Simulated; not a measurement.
# InSe: the structure under pressure, part 3 of 4

The task, for InSe: follow the structure under pressure.

DFT PBE+D3(BJ), scalar-relativistic, plane waves, PAW. The steps go on from the part before.

### Step 4. Cell and atoms relaxed at 6 GPa

The COD entry's cell or inner coordinates are ideal or old and differ from later refinements, so a difference from it is no clean test against experiment.

It takes the final geometry of step 3.

input.yaml

```yaml
crystal:
  lattice:
    - [1.9738589976, 1.1396080236, 7.9881690686]
    - [-1.9738589976, 1.1396080236, 7.9881690686]
    - [0.0, -2.2792160472, 7.9881690686]
  atoms:
    - { symbol: In, position: [-0.0015248171, -0.0015248171, -0.0015248171] }
    - { symbol: In, position: [0.112982489, 0.112982489, 0.112982489] }
    - { symbol: Se, position: [0.6105266153, 0.6105266153, 0.6105266153] }
    - { symbol: Se, position: [0.8340157129, 0.8340157129, 0.8340157129] }
scf:
  occupations: { method: gaussian, width: 0.02 }
output:
  forces: true
  stress: true
  eigenvalues: true
hamiltonian:
  xc: pbe
  dispersion: d3bj
basis:
  ecutwfc: 450
kpoints:
  mp_grid: { grid: [9, 9, 9] }
relax:
  f_tol: 0.004
  max_steps: 60
  cell: { stress_tol: 0.02, p_target: 6 }
```

Command:

```console
$ dft run input.yaml --threads 4 --pin off --max-ram 10240MiB --backend cpu --events-out ev --progress --plain --runs-dir out
```

What it wrote:

```text
Warning: RAYON_NUM_THREADS=4 ignored (pool sized by the plan → 4); use --threads N
basis.fft_grid_basis auto: the FFT boxes are laid along the combinations [[1, 0, -1], [0, 1, -1], [0, 0, 1]] of the cell's own vectors, 3.948, 3.948 and 8.307 Å long. The dense box has 30×30×60 points. Along the cell's own vectors, as sized, it would have 60×60×60, 4.00 times as many. Of the 6 symmetry operations that the crystal satisfies within crystal.symmetry.tolerance (time reversal apart; of a slab, those that keep its plane) the dense box along the cell's own vectors carries 6, and the one as laid loses 4 of those. basis.fft_grid_basis: typed keeps the cell's own vectors: state it where this run's energies or levels are differenced outside the engine with another run's, or held beside a run that keeps those vectors.
Engine: dft, x86_64-unknown-linux-gnu
Pseudopotentials: kind: paw
Pseudopotential: In, paw, valence charge 13, recommended cutoff 420 eV (normal), In.paw
Pseudopotential: Se, paw, valence charge 16, recommended cutoff 420 eV (normal), Se.paw
Functional definition: PBE
  parameter kappa = 0.804
  parameter beta = 0.06672455060314922
  exchange = pbe_x(kappa = kappa, mu = beta*pi^2/3)
  correlation = pbe_c(beta = beta)
Crystal: 4 atoms, lattice volume = 107.813 Å³
Basis set: ecut = 450 eV, 2319 PW (Γ), FFT grids on a1−a3, a2−a3, a3, exchange–correlation on 60×60×120 points (8 copies of the dense FFT grid, shifted against one another)
Bands: 35, of which v1, the nominal top of the filled ones, is band 29 counted from 1 (28 counted from 0)
Symmetry: 6 space group operations
Space group: R3m (ITA 160), of the structure as read, at distance tolerance 4.8e-5 Å
k-points: 85 of 729 (time reversal used)
Non-local potential: In, projectors of the file, l = 0: 2, l = 1: 2, l = 2: 2, l = 3: 2
Non-local potential: Se, projectors of the file, l = 0: 2, l = 1: 2, l = 2: 3, l = 3: 1
PAW form: soft (Blöchl's): semilocal exchange-correlation on the pseudo side does not see the compensation charge
PAW one-centre angular grid: In, 590 points (default); XC on 64 Gauss nodes
PAW one-centre angular grid: Se, 590 points (default); XC on 64 Gauss nodes
Initial density: superposition of atomic densities (neutral atoms: chi_scale 0, normalization atom), corrected by the library's trained network
Initial wavefunctions: pseudopotential atomic-orbital guess
Functional: x = pbe(κ = 0.804, μ = 0.2195149727645171), c = pbe(β = 0.06672455060314922)
SCF iter   1: F=—  HF=-22137.011169 eV  |F-HF|=—  |Δ(HF+E_count)|=         —  Δρ=1.72e-3  dr2=9.17e-3  ethr=1.77e-3  ⟨swp⟩=7.1  Hψ=12557  notcnv=0
preconditioner: auto → Resta (q_TF=auto, 2.460 Å⁻¹)  ε∞=3.4  [insulator: Δε(μ)=0.637 eV  Ē_g=14.115 eV  σ=0.020 eV  W_gap=1.00  n_scr=30 (ndim 8)  ℏωp=22.0 eV  f_vac=0.051  D(μ)=0.00/eV (n_scr^D=0)  ε∞_Penn≈3.4]
SCF iter   2: F=—  HF=-22137.007346 eV  |F-HF|=—  |Δ(HF+E_count)|=   3.82e-3  Δρ=8.29e-4  dr2=5.90e-4  ethr=1.58e-5  ⟨swp⟩=2.2  Hψ=5641  notcnv=0  defer=97
SCF iter   3: F=—  HF=-22137.007391 eV  |F-HF|=—  |Δ(HF+E_count)|=   4.53e-5  Δρ=3.92e-4  dr2=1.46e-4  ethr=1.02e-6  ⟨swp⟩=2.0  Hψ=3972  notcnv=0  defer=97
SCF iter   4: F=—  HF=-22137.007481 eV  |F-HF|=—  |Δ(HF+E_count)|=   8.97e-5  Δρ=8.71e-5  dr2=8.91e-6  ethr=2.51e-7  ⟨swp⟩=2.1  Hψ=4398  notcnv=0  defer=97
SCF iter   5: F=—  HF=-22137.007494 eV  |F-HF|=—  |Δ(HF+E_count)|=   1.35e-5  Δρ=2.20e-5  dr2=7.00e-7  ethr=1.54e-8  ⟨swp⟩=2.0  Hψ=5343  notcnv=0  defer=97
SCF iter   6: F=—  HF=-22137.007494 eV  |F-HF|=—  |Δ(HF+E_count)|=   2.76e-7  Δρ=1.02e-5  dr2=1.68e-7  ethr=1.72e-10  ⟨swp⟩=9.3  Hψ=14644  notcnv=0
SCF iter   7: F=-22137.007494 eV  HF=-22137.007494 eV  |F-HF|=3.25e-9  |Δ(HF+E_count)|=   1.75e-7  Δρ=3.22e-6  dr2=1.26e-8  ethr=1.72e-10  ⟨swp⟩=4.5  Hψ=9601  notcnv=0
SCF 1 converged in 7 iterations: F = -22137.007494 eV  dr2 = 1.26e-8
relax step   1: F+E_penalty+E_count = -22137.00749405 eV  Δ(F+E_penalty+E_count) = +0.000e0 eV  max|allowed force component| = 2.594e-3 eV/Å  Δτ_max = 0.0000 Å  P = +3.000 GPa  Ω = 107.813 Å³  (7 SCF iters, dr2 threshold 1.00e-7 eV, accepted)
Crystal: 4 atoms, lattice volume = 94.949 Å³
Basis set: ecut = 450 eV, 2085 PW (Γ), FFT grids on a1−a3, a2−a3, a3, exchange–correlation on 60×60×120 points (8 copies of the dense FFT grid, shifted against one another)
Initial density: handed on by an earlier stage of this run
Initial wavefunctions: those handed on with the density
iter 1 solved again at ethr=1.15e-3 eV; its pass at ethr=3.10e-3 eV (dr2=6.68e-1 eV) is discarded
SCF iter   1: F=—  HF=-22136.575274 eV  |F-HF|=—  |Δ(HF+E_count)|=         —  Δρ=1.44e-2  dr2=6.67e-1  ethr=1.15e-3  ⟨swp⟩=1.1  Hψ=15258  notcnv=0
preconditioner: auto → Resta (q_TF=auto, 2.513 Å⁻¹)  ε∞=3.6  [insulator: Δε(μ)=0.425 eV  Ē_g=14.493 eV  σ=0.020 eV  W_gap=1.00  n_scr=30 (ndim 8)  ℏωp=23.5 eV  f_vac=0.017  D(μ)=0.00/eV (n_scr^D=0)  ε∞_Penn≈3.6]
SCF iter   2: F=—  HF=-22136.444099 eV  |F-HF|=—  |Δ(HF+E_count)|=   1.31e-1  Δρ=5.99e-3  dr2=2.26e-2  ethr=1.15e-3  ⟨swp⟩=3.0  Hψ=4100  notcnv=0
SCF iter   3: F=—  HF=-22136.439247 eV  |F-HF|=—  |Δ(HF+E_count)|=   4.85e-3  Δρ=2.74e-3  dr2=4.63e-3  ethr=3.89e-5  ⟨swp⟩=2.2  Hψ=6331  notcnv=0  defer=59
SCF iter   4: F=—  HF=-22136.439889 eV  |F-HF|=—  |Δ(HF+E_count)|=   6.42e-4  Δρ=7.26e-4  dr2=4.74e-4  ethr=7.99e-6  ⟨swp⟩=2.0  Hψ=5832  notcnv=0  defer=59
SCF iter   5: F=—  HF=-22136.440096 eV  |F-HF|=—  |Δ(HF+E_count)|=   2.07e-4  Δρ=2.40e-4  dr2=5.93e-5  ethr=8.18e-7  ⟨swp⟩=2.0  Hψ=5534  notcnv=0  defer=59
SCF iter   6: F=—  HF=-22136.440137 eV  |F-HF|=—  |Δ(HF+E_count)|=   4.11e-5  Δρ=6.13e-5  dr2=5.01e-6  ethr=1.02e-7  ⟨swp⟩=2.0  Hψ=5211  notcnv=0  defer=59
SCF iter   7: F=-22136.440145 eV  HF=-22136.440145 eV  |F-HF|=4.01e-7  |Δ(HF+E_count)|=   7.89e-6  Δρ=1.89e-5  dr2=3.96e-7  ethr=6.90e-10  ⟨swp⟩=6.4  Hψ=14376  notcnv=0
SCF 2 converged in 7 iterations: F = -22136.440145 eV  dr2 = 3.96e-7
relax step   2: F+E_penalty+E_count = -22136.44014535 eV  Δ(F+E_penalty+E_count) = +5.673e-1 eV  max|allowed force component| = 6.369e-1 eV/Å  Δτ_max = 0.1767 Å  P = +10.089 GPa  Ω = 94.949 Å³  energy of the carried Pulay correction = +2.252e-3 eV  (7 SCF iters, dr2 threshold 4.00e-7 eV, rejected (line search))
Crystal: 4 atoms, lattice volume = 102.005 Å³
Basis set: ecut = 450 eV, 2229 PW (Γ), FFT grids on a1−a3, a2−a3, a3, exchange–correlation on 60×60×120 points (8 copies of the dense FFT grid, shifted against one another)
iter 1 solved again at ethr=5.21e-4 eV; its pass at ethr=3.10e-3 eV (dr2=3.02e-1 eV) is discarded
SCF iter   1: F=—  HF=-22136.861316 eV  |F-HF|=—  |Δ(HF+E_count)|=         —  Δρ=1.41e-2  dr2=2.99e-1  ethr=5.21e-4  ⟨swp⟩=1.1  Hψ=15649  notcnv=0
preconditioner: auto → Resta (q_TF=auto, 2.483 Å⁻¹)  ε∞=3.5  [insulator: Δε(μ)=1.093 eV  Ē_g=14.252 eV  σ=0.020 eV  W_gap=1.00  n_scr=30 (ndim 8)  ℏωp=22.7 eV  f_vac=0.037  D(μ)=0.00/eV (n_scr^D=0)  ε∞_Penn≈3.5]
SCF iter   2: F=—  HF=-22136.789633 eV  |F-HF|=—  |Δ(HF+E_count)|=   7.17e-2  Δρ=6.08e-3  dr2=2.60e-2  ethr=5.15e-4  ⟨swp⟩=2.9  Hψ=4076  notcnv=0
SCF iter   3: F=—  HF=-22136.786195 eV  |F-HF|=—  |Δ(HF+E_count)|=   3.44e-3  Δρ=1.83e-3  dr2=2.72e-3  ethr=4.48e-5  ⟨swp⟩=2.2  Hψ=5294  notcnv=0
SCF iter   4: F=—  HF=-22136.787536 eV  |F-HF|=—  |Δ(HF+E_count)|=   1.34e-3  Δρ=6.54e-4  dr2=4.47e-4  ethr=4.69e-6  ⟨swp⟩=2.0  Hψ=5950  notcnv=0
SCF iter   5: F=—  HF=-22136.787893 eV  |F-HF|=—  |Δ(HF+E_count)|=   3.57e-4  Δρ=1.80e-4  dr2=4.48e-5  ethr=7.70e-7  ⟨swp⟩=2.0  Hψ=5726  notcnv=0
SCF iter   6: F=—  HF=-22136.787940 eV  |F-HF|=—  |Δ(HF+E_count)|=   4.65e-5  Δρ=6.37e-5  dr2=7.46e-6  ethr=7.72e-8  ⟨swp⟩=2.0  Hψ=5440  notcnv=0
SCF iter   7: F=—  HF=-22136.787953 eV  |F-HF|=—  |Δ(HF+E_count)|=   1.31e-5  Δρ=2.31e-5  dr2=6.54e-7  ethr=1.29e-8  ⟨swp⟩=2.9  Hψ=5204  notcnv=0
SCF iter   8: F=—  HF=-22136.787955 eV  |F-HF|=—  |Δ(HF+E_count)|=   2.21e-6  Δρ=5.29e-6  dr2=3.54e-8  ethr=1.13e-9  ⟨swp⟩=2.0  Hψ=4590  notcnv=0
SCF iter   9: F=—  HF=-22136.787955 eV  |F-HF|=—  |Δ(HF+E_count)|=   7.40e-8  Δρ=1.77e-6  dr2=3.20e-9  ethr=6.10e-11  ⟨swp⟩=2.0  Hψ=5270  notcnv=0
SCF iter  10: F=—  HF=-22136.787955 eV  |F-HF|=—  |Δ(HF+E_count)|=   2.18e-9  Δρ=5.68e-7  dr2=3.18e-10  ethr=5.51e-12  ⟨swp⟩=2.0  Hψ=5270  notcnv=0
SCF iter  11: F=—  HF=-22136.787955 eV  |F-HF|=—  |Δ(HF+E_count)|=  1.71e-10  Δρ=1.54e-7  dr2=3.26e-11  ethr=1.00e-12  ⟨swp⟩=2.0  Hψ=5440  notcnv=0
SCF iter  12: F=-22136.787955 eV  HF=-22136.787955 eV  |F-HF|=3.64e-12  |Δ(HF+E_count)|=  1.09e-11  Δρ=7.02e-8  dr2=6.19e-12  ethr=1.00e-12  ⟨swp⟩=6.0  Hψ=13573  notcnv=0
the search or the solves at the SCF's close seem to have found levels that the self-consistency loop had missed (the run counts 2). By its estimate they hold under 1e-12 electrons; where the run keeps them, the occupations were computed again with them
SCF 3 converged in 12 iterations: F = -22136.787955 eV  dr2 = 6.19e-12
relax step   3: F+E_penalty+E_count = -22136.78795517 eV  Δ(F+E_penalty+E_count) = +2.195e-1 eV  max|allowed force component| = 1.073e0 eV/Å  Δτ_max = 0.0535 Å  P = +6.520 GPa  Ω = 102.005 Å³  energy of the carried Pulay correction = +9.819e-4 eV  (12 SCF iters, rejected (line search))
[... 17 lines left out ...]
relax step   4: F+E_penalty+E_count = -22136.94056676 eV  Δ(F+E_penalty+E_count) = +6.693e-2 eV  max|allowed force component| = 9.946e-2 eV/Å  Δτ_max = 0.0189 Å  P = +4.431 GPa  Ω = 104.895 Å³  energy of the carried Pulay correction = +4.864e-4 eV  (11 SCF iters, accepted)
[... 10 lines left out ...]
relax step   5: F+E_penalty+E_count = -22136.85220356 eV  Δ(F+E_penalty+E_count) = +8.836e-2 eV  max|allowed force component| = 2.170e-2 eV/Å  Δτ_max = 0.0293 Å  P = +5.948 GPa  Ω = 102.087 Å³  energy of the carried Pulay correction = +9.673e-4 eV  (6 SCF iters, dr2 threshold 4.00e-7 eV, accepted)
[... 9 lines left out ...]
relax step   6: F+E_penalty+E_count = -22136.84635113 eV  Δ(F+E_penalty+E_count) = +5.852e-3 eV  max|allowed force component| = 5.851e-3 eV/Å  Δτ_max = 0.0046 Å  P = +5.985 GPa  Ω = 101.927 Å³  energy of the carried Pulay correction = +9.951e-4 eV  (5 SCF iters, dr2 threshold 2.94e-8 eV, accepted)
[... 9 lines left out ...]
relax step   7: F+E_penalty+E_count = -22136.84628687 eV  Δ(F+E_penalty+E_count) = +6.426e-5 eV  max|allowed force component| = 8.548e-4 eV/Å  Δτ_max = 0.0004 Å  P = +6.001 GPa  Ω = 101.925 Å³  energy of the carried Pulay correction = +9.955e-4 eV  (5 SCF iters, dr2 threshold 2.14e-9 eV, accepted)
Basis set: ecut = 450 eV, 2229 PW (Γ), FFT grids on a1−a3, a2−a3, a3, exchange–correlation on 54×54×120 points (8 copies of the dense FFT grid, shifted against one another)
Initial wavefunctions: pseudopotential atomic-orbital guess (no wavefunctions were taken with the density)
iter 1 solved again at ethr=2.12e-7 eV; its pass at ethr=3.10e-3 eV (dr2=1.23e-4 eV) is discarded
SCF iter   1: F=—  HF=-22136.845398 eV  |F-HF|=—  |Δ(HF+E_count)|=         —  Δρ=6.35e-5  dr2=6.61e-7  ethr=2.12e-7  ⟨swp⟩=3.1  Hψ=19183  notcnv=0
SCF iter   2: F=—  HF=-22136.845394 eV  |F-HF|=—  |Δ(HF+E_count)|=   4.75e-6  Δρ=3.20e-5  dr2=1.75e-7  ethr=1.14e-9  ⟨swp⟩=2.0  Hψ=5396  notcnv=0
SCF iter   3: F=—  HF=-22136.845394 eV  |F-HF|=—  |Δ(HF+E_count)|=   2.41e-7  Δρ=6.91e-6  dr2=1.14e-8  ethr=3.01e-10  ⟨swp⟩=2.0  Hψ=4578  notcnv=0
SCF iter   4: F=—  HF=-22136.845394 eV  |F-HF|=—  |Δ(HF+E_count)|=   1.07e-8  Δρ=4.79e-7  dr2=2.75e-10  ethr=1.97e-11  ⟨swp⟩=2.0  Hψ=5440  notcnv=0
SCF iter   5: F=—  HF=-22136.845394 eV  |F-HF|=—  |Δ(HF+E_count)|=  1.89e-10  Δρ=1.69e-7  dr2=2.74e-11  ethr=1.00e-12  ⟨swp⟩=2.0  Hψ=5440  notcnv=0
SCF iter   6: F=-22136.845394 eV  HF=-22136.845394 eV  |F-HF|=7.28e-12  |Δ(HF+E_count)|=  3.64e-12  Δρ=6.42e-8  dr2=4.57e-12  ethr=1.00e-12  ⟨swp⟩=5.9  Hψ=11873  notcnv=0
SCF 8 converged in 6 iterations: F = -22136.845394 eV  dr2 = 4.57e-12
relax step   8: F+E_penalty+E_count = -22136.84539398 eV  Δ(F+E_penalty+E_count) = +8.929e-4 eV  max|allowed force component| = 8.544e-4 eV/Å  Δτ_max = 0.0000 Å  P = +5.995 GPa  Ω = 101.925 Å³  stress off target by 8.68e-3 GPa  SCF on the basis re-selected at this cell (its energy is not comparable with the rows above)  (6 SCF iters)
basis re-selected at this cell: Δ(F+E_penalty+E_count) = +8.929e-4 eV, ΔP = -0.006 GPa vs the last step (what re-selecting the basis moved, of the pressure what is left beyond the Pulay correction that the steps carried, after the strain that the cell walked since its last selection, with what the two solves' SCF thresholds leave and, on support functions, any second-order correction that the steps lacked; it is no measure of the basis error at this ecutwfc). The dense FFT grid was sized anew with the basis: this SCF ran on 27×27×60 points, the steps before it on 30×30×60, so part of this shift can come from that change (see relax.cell in the input reference). This SCF's stress stands 8.68e-3 GPa from its target on what of the cell is left free (relax.cell.stress_tol is 2.00e-2 GPa) and its largest allowed force component is 8.54e-4 eV/Å (relax.f_tol is 4.00e-3 eV/Å): within both
SCF converged after 6 iterations
Free energy (F): -22136.845394 eV
Harris-Foulkes:  -22136.845394 eV  (|F-HF|=7.28e-12)
Internal energy: -22136.845394 eV  (E = F + TS)
E sigma→0 (E₀):  -22136.845394 eV
Fermi energy:    9.596428 eV
--- Per-component energies (eV) ---
  E_band       = -813.411769
  E_kinetic    = 728.028886
  E_local      = -7422.667551  (includes V_loc(G=0)·N_el)
  E_nonlocal   = -457.284008
  E_hartree    = 3452.574466
  E_xc         = -641.368422
  E_vxc        = -398.102141  (∫ρ·V_xc dr)
  E_paw        = -12132.314612  (= ΣΔE_a)
  E_vpaw       = -168.535031  (= ΣTr[D̂ρ^β])
  E_aug_tail   = -0.000919  (compensation charges beyond the density's cutoff)
  E_ewald      = -5662.416043
  E_disp       = -1.397190  (pairwise vdW)
  E_smearing   = -0.000000  (= −TS)
  E_closure    = -0.000000  (closes the sum)
  Σ components = -22136.845394   (vs F -22136.845394, Δ=0.00e0)
--- Forces (eV/Å), atoms counted from 1 ---
  atom   1  In     0.00000000     0.00000000     0.00048415
  atom   2  In     0.00000000    -0.00000000    -0.00082715
  atom   3  Se     0.00000000     0.00000000    -0.00051148
  atom   4  Se     0.00000000     0.00000000     0.00085443
  max |Σ_I F_I| component: 3.87e-8 eV/Å
--- Stress (GPa, compression-positive) ---
        5.991325      -0.000000       0.000000
       -0.000000       5.991325      -0.000000
        0.000000      -0.000000       6.002690
  P = ⅓ Tr σ = 5.9951 GPa (59.951 kbar)
--- Band table (eV; the first three rows and the last of 85) ---
  k-point 0: bands = ["-38.4219", "-38.4219", "-38.4135", "-38.4135", "-38.4102", "-38.4102", "-38.4051", "-38.4050", "-38.4050", "-38.4016", "-5.8532", "-5.6152", "-5.6152", "-5.5017", "-5.5017", "-5.4987", "-5.4987", "-5.2810", "-5.2810", "-5.2715", "-5.0614", "-4.1196", "2.1045", "5.7839", "7.1314", "7.7208", "7.7208", "8.1455", "8.1455", "11.6136", "11.8163", "13.7766", "13.7766", "13.8833", "14.8508"]
  k-point 1: bands = ["-38.4219", "-38.4219", "-38.4135", "-38.4134", "-38.4103", "-38.4103", "-38.4052", "-38.4050", "-38.4048", "-38.4016", "-5.8530", "-5.7083", "-5.6137", "-5.5647", "-5.5043", "-5.4906", "-5.4889", "-5.3235", "-5.2825", "-5.2103", "-4.8583", "-3.9853", "2.2374", "5.3953", "6.8097", "7.5003", "7.5237", "7.9454", "8.0232", "11.7880", "12.3028", "13.1007", "13.8639", "13.9497", "14.5925"]
  k-point 2: bands = ["-38.4219", "-38.4217", "-38.4134", "-38.4133", "-38.4103", "-38.4103", "-38.4054", "-38.4050", "-38.4047", "-38.4015", "-5.8925", "-5.7980", "-5.6902", "-5.6130", "-5.5169", "-5.4631", "-5.4604", "-5.3468", "-5.2860", "-5.1539", "-4.4181", "-3.6515", "2.5749", "4.5440", "5.6224", "7.1184", "7.2538", "7.6967", "8.0490", "11.4308", "11.6401", "13.2730", "13.6599", "14.0364", "15.5109"]
  k-point 84: bands = ["-38.4219", "-38.4219", "-38.4135", "-38.4134", "-38.4103", "-38.4103", "-38.4052", "-38.4050", "-38.4048", "-38.4016", "-5.8526", "-5.6715", "-5.6146", "-5.6109", "-5.5041", "-5.4908", "-5.4882", "-5.3481", "-5.2820", "-5.2122", "-4.6875", "-4.1695", "2.8721", "4.2349", "6.9597", "7.2565", "7.4523", "8.1179", "9.1997", "10.7250", "12.2183", "13.1309", "13.6621", "14.4795", "15.4195"]
--- Relaxed structure (7 steps of the walk, 5 accepted, 1 SCFs on fresh bases) ---
  F+E_penalty+E_count = -22136.84539398 eV   max|allowed force component| = 8.544e-4 eV/Å   (the final SCF, on the basis selected at the relaxed cell)
  cell:  # Å, volume = 101.9255 Å³
    - [1.9369502175076916, 1.1182987294849702, 7.842513781377128]
    - [-1.9369502175076916, 1.1182987294849702, 7.842513781377128]
    - [1.2297210118673817e-34, -2.2365974589699404, 7.842513781377128]
  atoms:
    - { symbol: In, position: [-0.0017141522631942848, -0.0017141522631942848, -0.0017141522631942848] }
    - { symbol: In, position: [0.11324439836954112, 0.11324439836954112, 0.11324439836954112] }
    - { symbol: Se, position: [0.6083532559091587, 0.6083532559091587, 0.6083532559091587] }
    - { symbol: Se, position: [0.8361164980844946, 0.8361164980844946, 0.8361164980844946] }
```

Wall time 48 s (4 threads of Intel Xeon Platinum 8488C (Sapphire Rapids), shared host); peak memory 0.66 GiB.

Relaxation path:

| step | energy from step 1 (eV/cell) | largest force component (eV/Å) | pressure (GPa) | volume (Å³) |
| --- | --- | --- | --- | --- |
| 1 | 0.0000 | 0.0026 | 3.00 | 107.81 |
| 2 | 0.5673 | 0.6369 | 10.09 | 94.95 |
| 3 | 0.2195 | 1.0727 | 6.52 | 102.01 |
| 4 | 0.0669 | 0.0995 | 4.43 | 104.90 |
| 5 | 0.1553 | 0.0217 | 5.95 | 102.09 |
| 6 | 0.1611 | 0.0059 | 5.99 | 101.93 |
| 7 | 0.1612 | 0.0009 | 6.00 | 101.93 |
| 8 | 0.1621 | 0.0009 | 6.00 | 101.93 |

Step 1 is the start. Step 8 repeats the geometry before it on a plane-wave basis chosen anew for that cell, so its energy need not be comparable with the rows above. Steps 2, 3 were tried and not accepted.

Lengths and angles in the start's conventional setting:

«Before» is this run's own start.

|  | before | after | change |
| --- | --- | --- | --- |
| a (Å) | 3.948 | 3.874 | -1.9 % |
| b (Å) | 3.948 | 3.874 | -1.9 % |
| c (Å) | 23.965 | 23.528 | -1.8 % |
| volume (Å³/atom) | 26.95 | 25.48 | -5.5 % |
| shortest distance (Å) | 2.625 | 2.598 | -1.0 % |
| space group (0.01 Å) | R3m | R3m | same |

Forces and stress were held to the start's 6 operations: a distortion of lower symmetry was not tested.

(Continued in part 4 of 4.)
